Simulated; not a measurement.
# TiPd3: energies, forces and stress near the listed structure

Aim: see how energy, forces, stress and gap of TiPd3 answer to random distortions, swapped elements, distortions that keep the symmetry, other functionals. Nothing is relaxed unless a step says so.

Program: an electronic-structure code. Level of theory: DFT PBE, scalar-relativistic, plane waves, PAW. These are calculated values, not measurements.

**1. The system as given**

The structure is cubic, space group Pm-3m (No. 221). Conventional cell: a = 3.820 Å, b = 3.820 Å, c = 3.820 Å, α = 90.00°, β = 90.00°, γ = 90.00°. Ti (site symmetry m-3m) has 12 Pd at 2.70 Å as nearest neighbours. Around Pd (site symmetry 4/mmm) lie 4 Ti at 2.70 Å and 8 Pd at 2.70 Å.

Structure file:

```cif
data_structure
_symmetry_space_group_name_H-M 'Pm-3m'
_symmetry_Int_Tables_number 221
_cell_length_a 3.8200
_cell_length_b 3.8200
_cell_length_c 3.8200
_cell_angle_alpha 90.000
_cell_angle_beta 90.000
_cell_angle_gamma 90.000
_cell_volume 55.74
loop_
_atom_site_label
_atom_site_type_symbol
_atom_site_symmetry_multiplicity
_atom_site_Wyckoff_symbol
_atom_site_fract_x
_atom_site_fract_y
_atom_site_fract_z
_atom_site_occupancy
Ti1 Ti 1 a 0.00000 0.00000 0.00000 1
Pd1 Pd 3 c 0.00000 0.50000 0.50000 1
```

The structure comes from the Crystallography Open Database.

**2. A random distortion, cell strained**

The change: strain xx, yy, zz, yz, xz, xy = -0.1, -0.6, -1.0, +0.6, +1.0, +0.0 %; atoms moved by 0.10 Å root mean square, at most 0.12 Å.

The input, input.yaml:

```yaml
crystal:
  lattice:
    - [3.8146138, 0.0011842, 0.0382]
    - [0.0011842, 3.7982642, 0.0212392]
    - [0.0382, 0.0212392, 3.7808832]
  atoms:
    - { symbol: Ti, position: [-0.004039267, 0.0182251309, -0.0246649215] }
    - { symbol: Pd, position: [-0.0127565445, 0.4731753927, 0.5108874346] }
    - { symbol: Pd, position: [0.5032172775, 0.0077801047, 0.4921832461] }
    - { symbol: Pd, position: [0.513578534, 0.5008167539, 0.0215968586] }
basis:
  ecutwfc: 420
kpoints:
  mp_grid: { grid: [10, 10, 10] }
hamiltonian:
  xc: pbe
scf:
  occupations: { method: gaussian, width: 0.1 }
output:
  forces: true
  stress: true
  eigenvalues: true
```

Output (excerpt; [...] marks lines left out):

```text
Warning: RAYON_NUM_THREADS=1 ignored (pool sized by the plan → 1); use --threads N
[...]
Pseudopotentials: kind: paw
Pseudopotential: Ti, paw, valence charge 12, recommended cutoff 420 eV (normal), Ti.paw
Pseudopotential: Pd, paw, valence charge 18, recommended cutoff 420 eV (normal), Pd.paw
Functional definition: PBE
[...]
Crystal: 4 atoms, lattice volume = 54.774 Å³
Basis set: ecut = 420 eV, 1049 PW (Γ), exchange–correlation on 54×54×54 points (8 copies of the dense FFT grid, shifted against one another)
Bands: 40, of which v1, the nominal top of the filled ones, is band 33 counted from 1 (32 counted from 0)
Symmetry: 1 space group operations
Space group: P1 (ITA 1), of the structure as read, at distance tolerance 3.8e-5 Å
k-points: 504 of 1000 (time reversal used)
[...]
SCF iter   1: F=—  HF=-23420.124848 eV  |F-HF|=—  |Δ(HF+E_count)|=         —  Δρ=4.89e-3  dr2=3.95e-3  ethr=1.77e-3  ⟨swp⟩=5.2  Hψ=70902  notcnv=0
[...]
SCF iter   6: F=-23420.125474 eV  HF=-23420.125474 eV  |F-HF|=4.98e-9  |Δ(HF+E_count)|=   3.09e-8  Δρ=6.15e-6  dr2=1.83e-8  ethr=1.52e-10  ⟨swp⟩=6.9  Hψ=69575  notcnv=0
[...]
SCF converged after 6 iterations
Free energy (F): -23420.125474 eV
[...]
E sigma→0 (E₀):  -23420.122324 eV
Entropy (-TS):   -0.006299 eV (-1.575 meV/atom)
Fermi energy:    21.814135 eV
[...]
--- Forces (eV/Å), atoms counted from 1 ---
  atom   1  Ti     0.23838088    -0.80739951     0.73657662
  atom   2  Pd     1.31264582     1.64660824    -0.26405066
  atom   3  Pd    -0.57594397    -1.34762040     0.77264716
  atom   4  Pd    -0.97507100     0.50840329    -1.24519034
[...]
--- Stress (GPa, compression-positive) ---
       24.440213       0.547461      -2.545074
        0.547461      26.385371      -3.452191
       -2.545074      -3.452191      27.032685
  P = ⅓ Tr σ = 25.9528 GPa (259.528 kbar)
--- Band table (eV; the first three rows and the last of 504) ---
[...]
```

It took 53 s on 1 thread of an x86-64 CPU, shared host; peak memory 1 GiB.

**3. A random distortion, cell strained**

What differs from the listed cell: strain xx, yy, zz, yz, xz, xy = -3.1, -3.6, -2.6, -0.1, -0.1, +0.5 %; atoms moved by 0.03 Å root mean square, at most 0.04 Å.

The input, input.yaml:

```yaml
crystal:
  lattice:
    - [3.7005486, 0.0173428, -0.0049278]
    - [0.0173428, 3.6816778, -0.002865]
    - [-0.0049278, -0.002865, 3.7197632]
  atoms:
    - { symbol: Ti, position: [-0.0010366492, -0.0027539267, 0.004395288] }
    - { symbol: Pd, position: [0.0026727749, 0.4954973822, 0.4989685864] }
    - { symbol: Pd, position: [0.4952068063, -2.09424e-05, 0.4912931937] }
    - { symbol: Pd, position: [0.5031570681, 0.5072774869, 0.0053429319] }
basis:
  ecutwfc: 420
kpoints:
  mp_grid: { grid: [10, 10, 10] }
hamiltonian:
  xc: pbe
scf:
  occupations: { method: gaussian, width: 0.1 }
output:
  forces: true
  stress: true
  eigenvalues: true
```

Output (excerpt; [...] marks lines left out):

```text
Warning: RAYON_NUM_THREADS=1 ignored (pool sized by the plan → 1); use --threads N
[...]
[... 4 set-up lines as earlier in the session ...]
[...]
Crystal: 4 atoms, lattice volume = 50.678 Å³
Basis set: ecut = 420 eV, 1003 PW (Γ), exchange–correlation on 50×50×50 points (8 copies of the dense FFT grid, shifted against one another)
Bands: 40, of which v1, the nominal top of the filled ones, is band 33 counted from 1 (32 counted from 0)
[... 1 set-up line as earlier in the session ...]
Space group: P1 (ITA 1), of the structure as read, at distance tolerance 3.7e-5 Å
k-points: 504 of 1000 (time reversal used)
[...]
SCF iter   1: F=—  HF=-23419.487458 eV  |F-HF|=—  |Δ(HF+E_count)|=         —  Δρ=7.19e-3  dr2=1.96e-2  ethr=1.77e-3  ⟨swp⟩=5.5  Hψ=72252  notcnv=0
[...]
SCF iter   6: F=-23419.486092 eV  HF=-23419.486092 eV  |F-HF|=2.56e-8  |Δ(HF+E_count)|=   9.17e-8  Δρ=8.52e-6  dr2=4.00e-8  ethr=1.52e-10  ⟨swp⟩=7.2  Hψ=71360  notcnv=0
[...]
SCF converged after 6 iterations
Free energy (F): -23419.486092 eV
[...]
E sigma→0 (E₀):  -23419.483129 eV
Entropy (-TS):   -0.005924 eV (-1.481 meV/atom)
Fermi energy:    23.970396 eV
[...]
--- Forces (eV/Å), atoms counted from 1 ---
  atom   1  Ti     0.00033369     0.13291629    -0.29153317
  atom   2  Pd    -0.29539731     0.22625725     0.34862576
  atom   3  Pd     0.37358803     0.09337277     0.76498709
  atom   4  Pd    -0.07852829    -0.45255204    -0.82207991
[...]
--- Stress (GPa, compression-positive) ---
       49.653569      -2.159594       0.538466
       -2.159594      50.906524       0.646560
        0.538466       0.646560      48.534917
  P = ⅓ Tr σ = 49.6983 GPa (496.983 kbar)
--- Band table (eV; the first three rows and the last of 504) ---
[...]
```

Wall time 51 s (1 thread of an x86-64 CPU, shared host); peak memory 0.95 GiB.

Sizes of the forces (eV/Å): Ti1 0.32, Pd2 0.51, Pd3 0.86, Pd4 0.94.

**4. Random moves and strain, cell strained**

The change: strain xx, yy, zz, yz, xz, xy = +3.0, +2.9, +3.2, +0.3, +0.0, +0.5 %; atoms moved by 0.25 Å root mean square, at most 0.29 Å.

The input, input.yaml:

```yaml
crystal:
  lattice:
    - [3.9334922, 0.0191, 0.001337]
    - [0.0191, 3.931353, 0.012606]
    - [0.001337, 0.012606, 3.9436916]
  atoms:
    - { symbol: Ti, position: [0.0048036649, 0.0211151832, -0.0702539267] }
    - { symbol: Pd, position: [0.0245759162, 0.5483167539, 0.4793717277] }
    - { symbol: Pd, position: [0.4966544503, -0.032408377, 0.5691465969] }
    - { symbol: Pd, position: [0.4739633508, 0.4629764398, 0.0217356021] }
basis:
  ecutwfc: 420
kpoints:
  mp_grid: { grid: [10, 10, 10] }
hamiltonian:
  xc: pbe
scf:
  occupations: { method: gaussian, width: 0.1 }
output:
  forces: true
  stress: true
  eigenvalues: true
```

Output (excerpt; [...] marks lines left out):

```text
Warning: RAYON_NUM_THREADS=1 ignored (pool sized by the plan → 1); use --threads N
[...]
[... 4 set-up lines as earlier in the session ...]
[...]
Crystal: 4 atoms, lattice volume = 60.983 Å³
Basis set: ecut = 420 eV, 1207 PW (Γ), exchange–correlation on 54×54×54 points (8 copies of the dense FFT grid, shifted against one another)
Bands: 40, of which v1, the nominal top of the filled ones, is band 33 counted from 1 (32 counted from 0)
[... 1 set-up line as earlier in the session ...]
Space group: P1 (ITA 1), of the structure as read, at distance tolerance 3.9e-5 Å
k-points: 504 of 1000 (time reversal used)
[...]
SCF iter   1: F=—  HF=-23419.838255 eV  |F-HF|=—  |Δ(HF+E_count)|=         —  Δρ=4.59e-3  dr2=4.86e-3  ethr=1.77e-3  ⟨swp⟩=5.1  Hψ=70758  notcnv=0
[...]
SCF iter   6: F=-23419.838591 eV  HF=-23419.838591 eV  |F-HF|=3.44e-8  |Δ(HF+E_count)|=   2.05e-7  Δρ=1.09e-5  dr2=8.24e-8  ethr=1.52e-10  ⟨swp⟩=5.5  Hψ=76228  notcnv=0
[...]
SCF converged after 6 iterations
Free energy (F): -23419.838591 eV
[...]
E sigma→0 (E₀):  -23419.835425 eV
Entropy (-TS):   -0.006333 eV (-1.583 meV/atom)
Fermi energy:    19.051040 eV
[...]
--- Forces (eV/Å), atoms counted from 1 ---
  atom   1  Ti    -0.41331091    -0.22601838     1.65872200
  atom   2  Pd    -1.85270831    -1.76412762     0.62387286
  atom   3  Pd     0.95864889     1.66060492    -2.23260942
  atom   4  Pd     1.30735639     0.32957306    -0.04999084
[...]
--- Stress (GPa, compression-positive) ---
       13.543285       1.866807      -3.174546
        1.866808       6.902095       2.399213
       -3.174548       2.399215       7.960747
  P = ⅓ Tr σ = 9.4687 GPa (94.687 kbar)
--- Band table (eV; the first three rows and the last of 504) ---
[...]
```

It took 59 s on 1 thread of an x86-64 CPU, shared host; peak memory 1.1 GiB.

**5. Functional and cell changed: r2SCAN**

The change: strain xx, yy, zz, yz, xz, xy = +2.4, +2.4, +2.4, +0.0, +0.0, +0.0 %.

The input, input.yaml:

```yaml
crystal:
  lattice:
    - [3.9099992, 0.0, 0.0]
    - [0.0, 3.9099992, 0.0]
    - [0.0, 0.0, 3.9099992]
  atoms:
    - { symbol: Ti, position: [0.0, 0.0, 0.0] }
    - { symbol: Pd, position: [0.0, 0.5, 0.5] }
    - { symbol: Pd, position: [0.5, 0.0, 0.5] }
    - { symbol: Pd, position: [0.5, 0.5, 0.0] }
basis:
  ecutwfc: 500
kpoints:
  mp_grid: { grid: [12, 12, 12] }
hamiltonian:
  xc: r2scan
scf:
  occupations: { method: gaussian, width: 0.1 }
output:
  forces: true
  stress: true
  eigenvalues: true
```

Output (excerpt; [...] marks lines left out):

```text
Warning: RAYON_NUM_THREADS=1 ignored (pool sized by the plan → 1); use --threads N
[...]
[... 1 set-up line as earlier in the session ...]
Pseudopotential: Ti, paw, valence charge 12, recommended cutoff 500 eV (meta_gga), Ti.paw
Pseudopotential: Pd, paw, valence charge 18, recommended cutoff 500 eV (meta_gga), Pd.paw
Functional definition: r2SCAN
[...]
Crystal: 4 atoms, lattice volume = 59.776 Å³
Basis set: ecut = 500 eV, 1503 PW (Γ), exchange–correlation on 120×120×120 points (64 copies of the dense FFT grid, shifted against one another)
Bands: 40, of which v1, the nominal top of the filled ones, is band 33 counted from 1 (32 counted from 0)
Symmetry: 48 space group operations
Space group: Pm-3m (ITA 221), of the structure as read, at distance tolerance 3.9e-5 Å
k-points: 84 of 1728
[...]
SCF iter   1: F=—  HF=-23464.266602 eV  |F-HF|=—  |Δ(HF+E_count)|=         —  Δρ=3.04e-2  dr2=8.87e-1  dr2_τ=5.75e-2  ethr=1.77e-3  ⟨swp⟩=5.5  Hψ=11757  notcnv=0
[...]
SCF iter   8: F=-23464.234108 eV  HF=-23464.234108 eV  |F-HF|=8.12e-8  |Δ(HF+E_count)|=   9.10e-7  Δρ=1.42e-5  dr2=8.98e-8  dr2_τ=7.88e-9  ethr=1.52e-10  ⟨swp⟩=7.2  Hψ=14787  notcnv=0
[...]
SCF converged after 8 iterations
Free energy (F): -23464.234108 eV
[...]
E sigma→0 (E₀):  -23464.231189 eV
Entropy (-TS):   -0.005837 eV (-1.459 meV/atom)
Fermi energy:    19.418181 eV
[...]
--- Forces (eV/Å), atoms counted from 1 ---
  atom   1  Ti    -0.00000000     0.00000000    -0.00000000
  atom   2  Pd     0.00000000     0.00000000     0.00000000
  atom   3  Pd     0.00000000    -0.00000000     0.00000000
  atom   4  Pd     0.00000000    -0.00000000     0.00000000
[...]
--- Stress (GPa, compression-positive) ---
       -2.518526      -0.000000       0.000000
        0.000000      -2.518526       0.000000
        0.000000       0.000000      -2.518526
  P = ⅓ Tr σ = -2.5185 GPa (-25.185 kbar)
--- Band table (eV; the first three rows and the last of 84) ---
[...]
```

Run time: 15 s. Hardware: 1 thread of an x86-64 CPU, shared host; peak memory 0.63 GiB.

**6. One element swapped, cell strained: Pd → Rh, first probe**

The change: Rh takes all sites of Pd, and lengths are scaled by 1.009 as a first guess of the size; strain xx, yy, zz, yz, xz, xy = -1.8, -1.8, -1.8, +0.0, +0.0, +0.0 %.

The input, input.yaml:

```yaml
crystal:
  lattice:
    - [3.7875422081, 0.0, 0.0]
    - [0.0, 3.7875422081, 0.0]
    - [0.0, 0.0, 3.7875422081]
  atoms:
    - { symbol: Ti, position: [0.0, 0.0, 0.0] }
    - { symbol: Rh, position: [0.0, 0.5, 0.5] }
    - { symbol: Rh, position: [0.5, 0.0, 0.5] }
    - { symbol: Rh, position: [0.5, 0.5, 0.0] }
basis:
  ecutwfc: 420
kpoints:
  mp_grid: { grid: [6, 6, 6] }
hamiltonian:
  xc: pbe
scf:
  occupations: { method: gaussian, width: 0.1 }
output:
  forces: true
  stress: true
  eigenvalues: true
```

Output (excerpt; [...] marks lines left out):

```text
Warning: RAYON_NUM_THREADS=1 ignored (pool sized by the plan → 1); use --threads N
[...]
[... 2 set-up lines as earlier in the session ...]
Pseudopotential: Rh, paw, valence charge 17, recommended cutoff 420 eV (normal), Rh.paw
[... 1 set-up line as earlier in the session ...]
[...]
Crystal: 4 atoms, lattice volume = 54.334 Å³
Basis set: ecut = 420 eV, 1045 PW (Γ), exchange–correlation on 54×54×54 points (8 copies of the dense FFT grid, shifted against one another)
Bands: 38, of which v1, the nominal top of the filled ones, is band 32 counted from 1 (31 counted from 0)
[... 1 set-up line as earlier in the session ...]
Space group: Pm-3m (ITA 221), of the structure as read, at distance tolerance 3.8e-5 Å
k-points: 20 of 216
[...]
SCF iter   1: F=—  HF=-21710.746067 eV  |F-HF|=—  |Δ(HF+E_count)|=         —  Δρ=8.31e-3  dr2=4.53e-2  ethr=1.77e-3  ⟨swp⟩=4.9  Hψ=2365  notcnv=0
[...]
SCF iter   6: F=-21710.745410 eV  HF=-21710.745410 eV  |F-HF|=3.01e-8  |Δ(HF+E_count)|=   2.21e-7  Δρ=1.06e-5  dr2=7.50e-8  ethr=1.59e-10  ⟨swp⟩=6.0  Hψ=3096  notcnv=0
[...]
SCF converged after 6 iterations
Free energy (F): -21710.745410 eV
[...]
E sigma→0 (E₀):  -21710.735889 eV
Entropy (-TS):   -0.019043 eV (-4.761 meV/atom)
Fermi energy:    21.253897 eV
[...]
--- Forces (eV/Å), atoms counted from 1 ---
  atom   1  Ti     0.00000000     0.00000000     0.00000000
  atom   2  Rh     0.00000000    -0.00000000    -0.00000000
  atom   3  Rh     0.00000000    -0.00000000    -0.00000000
  atom   4  Rh    -0.00000000    -0.00000000    -0.00000000
[...]
--- Stress (GPa, compression-positive) ---
       12.367927       0.000000       0.000000
        0.000000      12.367927       0.000000
        0.000000       0.000000      12.367927
  P = ⅓ Tr σ = 12.3679 GPa (123.679 kbar)
--- Band table (eV; the first three rows and the last of 20) ---
[...]
```

Run time: 1.6 s. Hardware: 1 thread of an x86-64 CPU, shared host; peak memory 0.4 GiB.

**7. Substitution of an element, cell strained: Pd → Rh**

input.yaml: that of step 6 with these lines changed.

```diff
@@ -13,3 +13,3 @@
 kpoints:
-  mp_grid: { grid: [6, 6, 6] }
+  mp_grid: { grid: [12, 12, 12] }
 hamiltonian:
@@ -22 +22,2 @@
   eigenvalues: true
+  populations: true
```

Output (excerpt; [...] marks lines left out):

```text
Warning: RAYON_NUM_THREADS=1 ignored (pool sized by the plan → 1); use --threads N
[...]
[... 4 set-up lines as earlier in the session ...]
[...]
Crystal: 4 atoms, lattice volume = 54.334 Å³
Basis set: ecut = 420 eV, 1045 PW (Γ), exchange–correlation on 54×54×54 points (8 copies of the dense FFT grid, shifted against one another)
Bands: 38, of which v1, the nominal top of the filled ones, is band 32 counted from 1 (31 counted from 0)
[... 2 set-up lines as earlier in the session ...]
k-points: 84 of 1728
[...]
SCF iter   1: F=—  HF=-21710.754166 eV  |F-HF|=—  |Δ(HF+E_count)|=         —  Δρ=9.31e-3  dr2=3.41e-2  ethr=1.77e-3  ⟨swp⟩=4.8  Hψ=9834  notcnv=0
[...]
SCF converged after 6 iterations
Free energy (F): -21710.753961 eV
[...]
E sigma→0 (E₀):  -21710.745362 eV
Entropy (-TS):   -0.017198 eV (-4.299 meV/atom)
Fermi energy:    21.254627 eV
[...]
--- Forces (eV/Å), atoms counted from 1 ---
  atom   1  Ti     0.00000000     0.00000000     0.00000000
  atom   2  Rh     0.00000000     0.00000000    -0.00000000
  atom   3  Rh     0.00000000    -0.00000000    -0.00000000
  atom   4  Rh     0.00000000    -0.00000000    -0.00000000
[...]
--- Stress (GPa, compression-positive) ---
       12.358539       0.000000       0.000000
       -0.000000      12.358539       0.000000
        0.000000       0.000000      12.358539
  P = ⅓ Tr σ = 12.3585 GPa (123.585 kbar)
--- Band table (eV; the first three rows and the last of 84) ---
[...]
--- Löwdin populations: 4 sites ---
  site symbol       q [e]
     0     Ti     11.6053
     1     Rh     16.9975
     2     Rh     16.9975
     3     Rh     16.9975
  spilling = 0.006384 (of n_electrons = 63.000000)
```

Run time: 6.7 s. Hardware: 1 thread of an x86-64 CPU, shared host; peak memory 0.47 GiB.

By site:

```csv
atom,Löwdin electrons
Ti1,11.61
Rh2,17.00
Rh3,17.00
Rh4,17.00
```

The Löwdin counts miss 0.40 of the 63 electrons, which the atomic orbitals do not span, so they are no charges.

**8. A change within the space group**

The change: strain xx, yy, zz, yz, xz, xy = -2.6, -2.6, -2.6, +0.0, +0.0, +0.0 %.

The input, input.yaml:

```yaml
crystal:
  lattice:
    - [3.7204126, 0.0, 0.0]
    - [0.0, 3.7204126, 0.0]
    - [0.0, 0.0, 3.7204126]
  atoms:
    - { symbol: Ti, position: [0.0, 0.0, 0.0] }
    - { symbol: Pd, position: [0.0, 0.5, 0.5] }
    - { symbol: Pd, position: [0.5, 0.0, 0.5] }
    - { symbol: Pd, position: [0.5, 0.5, 0.0] }
basis:
  ecutwfc: 420
kpoints:
  mp_grid: { grid: [12, 12, 12] }
hamiltonian:
  xc: pbe
scf:
  occupations: { method: gaussian, width: 0.1 }
output:
  forces: true
  stress: true
  eigenvalues: true
```

Output (excerpt; [...] marks lines left out):

```text
Warning: RAYON_NUM_THREADS=1 ignored (pool sized by the plan → 1); use --threads N
[...]
[... 4 set-up lines as earlier in the session ...]
[...]
Crystal: 4 atoms, lattice volume = 51.496 Å³
Basis set: ecut = 420 eV, 1021 PW (Γ), exchange–correlation on 50×50×50 points (8 copies of the dense FFT grid, shifted against one another)
Bands: 40, of which v1, the nominal top of the filled ones, is band 33 counted from 1 (32 counted from 0)
[... 1 set-up line as earlier in the session ...]
Space group: Pm-3m (ITA 221), of the structure as read, at distance tolerance 3.7e-5 Å
k-points: 84 of 1728
[...]
SCF iter   1: F=—  HF=-23419.769395 eV  |F-HF|=—  |Δ(HF+E_count)|=         —  Δρ=6.74e-3  dr2=1.59e-2  ethr=1.77e-3  ⟨swp⟩=5.5  Hψ=11981  notcnv=0
[...]
SCF iter   6: F=-23419.768464 eV  HF=-23419.768464 eV  |F-HF|=9.92e-9  |Δ(HF+E_count)|=   5.62e-8  Δρ=6.76e-6  dr2=1.87e-8  ethr=1.52e-10  ⟨swp⟩=7.1  Hψ=12015  notcnv=0
[...]
SCF converged after 6 iterations
Free energy (F): -23419.768464 eV
[...]
E sigma→0 (E₀):  -23419.766218 eV
Entropy (-TS):   -0.004492 eV (-1.123 meV/atom)
Fermi energy:    23.495972 eV
[...]
--- Forces (eV/Å), atoms counted from 1 ---
  atom   1  Ti    -0.00000000     0.00000000    -0.00000000
  atom   2  Pd     0.00000000     0.00000000    -0.00000000
  atom   3  Pd     0.00000000    -0.00000000    -0.00000000
  atom   4  Pd     0.00000000    -0.00000000     0.00000000
[...]
--- Stress (GPa, compression-positive) ---
       43.055168       0.000000       0.000000
        0.000000      43.055168       0.000000
        0.000000       0.000000      43.055168
  P = ⅓ Tr σ = 43.0552 GPa (430.552 kbar)
--- Band table (eV; the first three rows and the last of 84) ---
[...]
```

Wall time 5 s (1 thread of an x86-64 CPU, shared host); peak memory 0.46 GiB.

**9. Results**

```
step                                                case  energy (meV/atom)  pressure (GPa)  largest force (eV/Å)  gap on the mesh (eV)
                                listed cell, run earlier                  0            17.9                  0.00                  0.00
   2                  a random distortion, cell strained            +106.9*            26.0                  2.12                  0.00
   3                  a random distortion, cell strained            +266.7*            49.7                  0.94                  0.00
   4              random moves and strain, cell strained            +178.6*             9.5                  2.94                  0.00
   5                 functional and cell changed: r2SCAN                n/a            -2.5                  0.00                  0.00
   7  substitution of an element, cell strained: Pd → Rh                n/a            12.4                  0.00                  0.00
   8                     a change within the space group             +195.9            43.1                  0.00                  0.00
```

Energies are counted from the listed cell, with the smearing taken to zero; a star marks another k mesh, which can shift energies by itself, so starred rows don't rank against the others. Other atoms or functionals have another zero of energy (n/a). A gap of 0.00 means none on the mesh at this level.

What this shows: The listed cell carries 17.9 GPa and forces up to 0.00 eV/Å at this level, so it is not this functional's equilibrium. The comparable points lie above the listed cell. Among the distorted cells of the listed formula and level the largest force, 2.94 eV/Å, acts on Pd3 in step 4. The pressure is 49.7 GPa in the smallest cell and 9.5 GPa in the largest; between them shape and moved atoms count too. The distorted cells of the listed formula and level show no gap on the mesh.
